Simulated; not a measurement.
# YSi2: a listed cell, distorted in several ways

How do energy, forces, pressure and gap of YSi2 change under moves of single atoms, further strains and shifts, swapped elements? Each case is one self-consistent run.

Method: DFT PBE, scalar-relativistic, plane waves, PAW.

1 further run of the same task is left out (set aside as unsound or not needed).

## 1. Starting point

Symmetry: P6/mmm, No. 191, hexagonal system. Conventional cell: a = 3.830 Å, b = 3.830 Å, c = 4.140 Å, α = 90.00°, β = 90.00°, γ = 120.00°. Y (site symmetry 6/mmm) has 12 Si at 3.03 Å as nearest neighbours. Around Si (site symmetry -6m2) lie 3 Si at 2.21 Å and 6 Y at 3.03 Å.

Coordinates:

```
CELL_PARAMETERS angstrom
3.83000 0.00000 0.00000
-1.91500 3.31688 0.00000
0.00000 0.00000 4.14000
ATOMIC_POSITIONS crystal
Y 0.00000 0.00000 0.00000
Si 0.33333 0.66667 0.50000
Si 0.66667 0.33333 0.50000
```

The structure comes from the Crystallography Open Database.

## 2. One atom moved

What differs from the listed cell: atom 2 (Si) moved by 0.15 Å.

File input.yaml:

```yaml
crystal:
  lattice:
    - [3.8300011707, 0.0, 0.0]
    - [-1.9150005853, 3.3168783103, 0.0]
    - [0.0, 0.0, 4.14]
  atoms:
    - { symbol: "Y", position: [0.0, 0.0, 0.0] }
    - { symbol: Si, position: [0.3627512082, 0.7080037274, 0.512263285] }
    - { symbol: Si, position: [0.6666666667, 0.3333333333, 0.5] }
basis:
  ecutwfc: 420
kpoints:
  mp_grid: { grid: [12, 12, 10] }
hamiltonian:
  xc: pbe
scf:
  occupations: { method: gaussian, width: 0.1 }
output:
  forces: true
  stress: true
  eigenvalues: true
```

Started as:

```
$ dft run input.yaml --threads 1 --pin off --max-ram 1331MiB --backend cpu --events-out ev --progress --plain --runs-dir out
```

What it wrote (excerpt; [...] marks lines left out):

```text
Warning: RAYON_NUM_THREADS=1 ignored (pool sized by the plan → 1); use --threads N
[...]
Pseudopotentials: kind: paw
Pseudopotential: Y, paw, valence charge 11, recommended cutoff 420 eV (normal), Y.paw
Pseudopotential: Si, paw, valence charge 4, recommended cutoff 420 eV (normal), Si.paw
Functional definition: PBE
[...]
Crystal: 3 atoms, lattice volume = 52.593 Å³
Basis set: ecut = 420 eV, 1033 PW (Γ), exchange–correlation on 54×54×60 points (8 copies of the dense FFT grid, shifted against one another)
Bands: 14, of which v1, the nominal top of the filled ones, is band 10 counted from 1 (9 counted from 0)
Symmetry: 1 space group operations
Space group: P1 (ITA 1), of the structure as read, at distance tolerance 3.7e-5 Å
k-points: 724 of 1440 (time reversal used)
[...]
SCF iter   1: F=—  HF=-5121.345651 eV  |F-HF|=—  |Δ(HF+E_count)|=         —  Δρ=1.44e-3  dr2=8.07e-4  ethr=1.77e-3  ⟨swp⟩=5.1  Hψ=59721  notcnv=0
[...]
SCF iter   7: F=-5121.345374 eV  HF=-5121.345374 eV  |F-HF|=6.47e-8  |Δ(HF+E_count)|=   5.63e-8  Δρ=7.15e-6  dr2=8.08e-8  ethr=5.26e-10  ⟨swp⟩=5.1  Hψ=38477  notcnv=0
[...]
SCF converged after 7 iterations
Free energy (F): -5121.345374 eV
[...]
E sigma→0 (E₀):  -5121.341755 eV
Entropy (-TS):   -0.007237 eV (-2.412 meV/atom)
Fermi energy:    12.200029 eV
[...]
--- Forces (eV/Å), atoms counted from 1 ---
  atom   1  Y      0.09928429     0.27533434     0.26786013
  atom   2  Si    -0.42504404    -2.90470969    -0.08920065
  atom   3  Si     0.32575756     2.62937536    -0.17866732
[...]
--- Stress (GPa, compression-positive) ---
       11.977115      -1.333046       0.045961
       -1.333046      28.836635      -0.093452
        0.045961      -0.093452       1.354765
  P = ⅓ Tr σ = 14.0562 GPa (140.562 kbar)
--- Band table (eV; the first three rows and the last of 724) ---
  k-point 0: bands = ["-30.3648", "-10.4809", "-10.3274", "-10.3078", "-0.8005", "8.4312", "8.9599", "9.2429", "10.1511", "12.2815", "12.8738", "13.8725", "14.5817", "14.8775"]
[...]
```

Wall time 66 s (1 thread of an Arm CPU, shared host); peak memory 0.82 GiB.

## 3. A distortion of lower symmetry

What differs from the listed cell: strain xx, yy, zz, yz, xz, xy = +1.6, +1.9, +10.8, +0.0, +0.0, -0.3 %; atoms moved by 0.06 Å root mean square, at most 0.07 Å.

File input.yaml:

```yaml
crystal:
  lattice:
    - [3.8924301898, -0.0103793032, 0.0]
    - [-1.9552038351, 3.3865480762, 0.0]
    - [0.0, 0.0, 4.5865818]
  atoms:
    - { symbol: "Y", position: [0.0, 0.0, 0.0074955754] }
    - { symbol: Si, position: [0.3539534051, 0.6769767026, 0.4962522123] }
    - { symbol: Si, position: [0.6460465949, 0.3230232974, 0.4962522123] }
basis:
  ecutwfc: 420
kpoints:
  mp_grid: { grid: [12, 12, 8] }
hamiltonian:
  xc: pbe
scf:
  occupations: { method: gaussian, width: 0.1 }
output:
  forces: true
  stress: true
  eigenvalues: true
```

Started as:

```
$ dft run input.yaml --threads 1 --pin off --max-ram 1331MiB --backend cpu --events-out ev --progress --plain --runs-dir out
```

What it wrote (excerpt; [...] marks lines left out):

```text
Warning: 2 symmetry operations that the atoms keep within the bar at which the run's group was sought (crystal.symmetry.tolerance 1.0e-5, or twice it) were not taken beside the 2 unitary ones that the detection took (of a slab, those that keep its plane). If the more symmetric cell is [...]
Warning: RAYON_NUM_THREADS=1 ignored (pool sized by the plan → 1); use --threads N
[...]
[... 4 set-up lines as earlier in the session ...]
[...]
Crystal: 3 atoms, lattice volume = 60.367 Å³
Basis set: ecut = 420 eV, 1183 PW (Γ), exchange–correlation on 54×54×64 points (8 copies of the dense FFT grid, shifted against one another)
Bands: 14, of which v1, the nominal top of the filled ones, is band 10 counted from 1 (9 counted from 0)
Symmetry: 2 space group operations
k-points: 370 of 1152 (time reversal used)
[...]
SCF iter   1: F=—  HF=-5121.321852 eV  |F-HF|=—  |Δ(HF+E_count)|=         —  Δρ=1.98e-3  dr2=2.84e-3  ethr=1.77e-3  ⟨swp⟩=5.1  Hψ=29902  notcnv=0
[...]
SCF iter   8: F=-5121.320975 eV  HF=-5121.320975 eV  |F-HF|=3.59e-9  |Δ(HF+E_count)|=   3.97e-8  Δρ=2.02e-6  dr2=5.02e-9  ethr=5.26e-10  ⟨swp⟩=4.6  Hψ=16956  notcnv=0
[...]
SCF converged after 8 iterations
Free energy (F): -5121.320975 eV
[...]
E sigma→0 (E₀):  -5121.316482 eV
Entropy (-TS):   -0.008988 eV (-2.996 meV/atom)
Fermi energy:    10.547867 eV
[...]
--- Forces (eV/Å), atoms counted from 1 ---
  atom   1  Y      0.00000000     0.00000000    -0.25455039
  atom   2  Si    -1.36625071    -0.78858230     0.12727830
  atom   3  Si     1.36625071     0.78858230     0.12727830
[...]
--- Stress (GPa, compression-positive) ---
        4.599927      -4.441440       0.000000
       -4.441440       9.727414       0.000000
        0.000000       0.000000     -12.610822
  P = ⅓ Tr σ = 0.5722 GPa (5.722 kbar)
--- Band table (eV; the first three rows and the last of 370) ---
  k-point 0: bands = ["-32.6804", "-12.7176", "-12.5730", "-12.5730", "-2.0211", "6.7753", "7.1137", "7.9880", "8.4417", "10.6014", "11.3570", "12.1821", "12.7130", "12.8413"]
[...]
```

Run time: 36 s. Hardware: 1 thread of an Arm CPU, shared host; peak memory 0.6 GiB.

## 4. Substitution of an element, cell strained: Si → C, first probe

What differs from the listed cell: C takes all sites of Si, and lengths are scaled by 0.898 as a first guess of the size; strain xx, yy, zz, yz, xz, xy = +2.1, +2.1, -0.9, +0.0, +0.0, +0.0 %.

File input.yaml:

```yaml
crystal:
  lattice:
    - [3.5131364355, 0.0, 0.0]
    - [-1.7565682177, 3.0424654001, 0.0]
    - [0.0, 0.0, 3.6859495194]
  atoms:
    - { symbol: "Y", position: [0.0, 0.0, 0.0] }
    - { symbol: C, position: [0.3333333333, 0.6666666667, 0.5] }
    - { symbol: C, position: [0.6666666667, 0.3333333333, 0.5] }
basis:
  ecutwfc: 420
kpoints:
  mp_grid: { grid: [6, 6, 6] }
hamiltonian:
  xc: pbe
scf:
  occupations: { method: gaussian, width: 0.1 }
output:
  forces: true
  stress: true
  eigenvalues: true
```

Started as:

```
$ dft run input.yaml --threads 1 --pin off --max-ram 1331MiB --backend cpu --events-out ev --progress --plain --runs-dir out
```

What it wrote (excerpt; [...] marks lines left out):

```text
Warning: RAYON_NUM_THREADS=1 ignored (pool sized by the plan → 1); use --threads N
[...]
[... 2 set-up lines as earlier in the session ...]
Pseudopotential: C, paw, valence charge 4, recommended cutoff 420 eV (normal), C.paw
[... 1 set-up line as earlier in the session ...]
[...]
Crystal: 3 atoms, lattice volume = 39.398 Å³
Basis set: ecut = 420 eV, 775 PW (Γ), exchange–correlation on 48×48×50 points (8 copies of the dense FFT grid, shifted against one another)
Bands: 14, of which v1, the nominal top of the filled ones, is band 10 counted from 1 (9 counted from 0)
Symmetry: 24 space group operations
Space group: P6/mmm (ITA 191), of the structure as read, at distance tolerance 3.4e-5 Å
k-points: 28 of 216
[...]
SCF iter   1: F=—  HF=-4347.761644 eV  |F-HF|=—  |Δ(HF+E_count)|=         —  Δρ=4.21e-3  dr2=3.23e-3  ethr=1.77e-3  ⟨swp⟩=5.1  Hψ=1821  notcnv=0
[...]
SCF iter   6: F=-4347.760396 eV  HF=-4347.760396 eV  |F-HF|=1.42e-8  |Δ(HF+E_count)|=   1.53e-7  Δρ=8.06e-6  dr2=2.16e-8  ethr=5.26e-10  ⟨swp⟩=4.6  Hψ=1350  notcnv=0
[...]
SCF converged after 6 iterations
Free energy (F): -4347.760396 eV
[...]
E sigma→0 (E₀):  -4347.756740 eV
Entropy (-TS):   -0.007313 eV (-2.438 meV/atom)
Fermi energy:    11.802453 eV
[...]
--- Forces (eV/Å), atoms counted from 1 ---
  atom   1  Y     -0.00000000     0.00000000     0.00000000
  atom   2  C      0.00000000     0.00000000     0.00000000
  atom   3  C     -0.00000000    -0.00000000     0.00000000
[...]
--- Stress (GPa, compression-positive) ---
      -18.665789      -0.000000       0.000000
       -0.000000     -18.665789       0.000000
        0.000000       0.000000     -16.856932
  P = ⅓ Tr σ = -18.0628 GPa (-180.628 kbar)
--- Band table (eV; the first three rows and the last of 28) ---
  k-point 0: bands = ["-30.5955", "-10.5898", "-10.3411", "-10.3411", "-2.2903", "8.0412", "8.1227", "8.1227", "8.8459", "10.9250", "14.0269", "14.0269", "14.5436", "15.8597"]
[...]
```

Run time: 1.2 s. Hardware: 1 thread of an Arm CPU, shared host; peak memory 0.28 GiB.

## 5. One element swapped, cell strained: Si → C

input.yaml: that of step 4 with these lines changed.

```diff
@@ -12,3 +12,3 @@
 kpoints:
-  mp_grid: { grid: [6, 6, 6] }
+  mp_grid: { grid: [15, 15, 12] }
 hamiltonian:
@@ -21 +21,2 @@
   eigenvalues: true
+  populations: true
```

Started as:

```
$ dft run input.yaml --threads 1 --pin off --max-ram 1331MiB --backend cpu --events-out ev --progress --plain --runs-dir out
```

What it wrote (excerpt; [...] marks lines left out):

```text
Warning: RAYON_NUM_THREADS=1 ignored (pool sized by the plan → 1); use --threads N
[...]
[... 4 set-up lines as earlier in the session ...]
[...]
Crystal: 3 atoms, lattice volume = 39.398 Å³
Basis set: ecut = 420 eV, 775 PW (Γ), exchange–correlation on 48×48×50 points (8 copies of the dense FFT grid, shifted against one another)
Bands: 14, of which v1, the nominal top of the filled ones, is band 10 counted from 1 (9 counted from 0)
[... 2 set-up lines as earlier in the session ...]
k-points: 189 of 2700
[...]
SCF iter   1: F=—  HF=-4347.814728 eV  |F-HF|=—  |Δ(HF+E_count)|=         —  Δρ=6.04e-3  dr2=1.34e-2  ethr=1.77e-3  ⟨swp⟩=5.1  Hψ=12260  notcnv=0
[...]
SCF converged after 6 iterations
Free energy (F): -4347.809991 eV
[...]
E sigma→0 (E₀):  -4347.806372 eV
Entropy (-TS):   -0.007238 eV (-2.413 meV/atom)
Fermi energy:    11.757653 eV
[...]
--- Forces (eV/Å), atoms counted from 1 ---
  atom   1  Y      0.00000000     0.00000000     0.00000000
  atom   2  C      0.00000000     0.00000000     0.00000000
  atom   3  C     -0.00000000    -0.00000000     0.00000000
[...]
--- Stress (GPa, compression-positive) ---
      -17.498878      -0.000000       0.000000
        0.000000     -17.498878       0.000000
        0.000000       0.000000     -16.384048
  P = ⅓ Tr σ = -17.1273 GPa (-171.273 kbar)
--- Band table (eV; the first three rows and the last of 189) ---
  k-point 0: bands = ["-30.6338", "-10.6011", "-10.3891", "-10.3891", "-2.2530", "8.0725", "8.1593", "8.1593", "8.8564", "10.8993", "14.0786", "14.0786", "14.5609", "15.8243"]
[...]
--- Löwdin populations: 3 sites ---
  site symbol       q [e]
     0      Y     10.2365
     1      C      4.3544
     2      C      4.3544
  spilling = 0.002873 (of n_electrons = 19.000000)
```

It took 7.4 s on 1 thread of an Arm CPU, shared host; peak memory 0.35 GiB.

Site by site:

```tsv
atom	Löwdin electrons
Y1	10.24
C2	4.35
C3	4.35
```

(Part 1 of 2 ends here.)
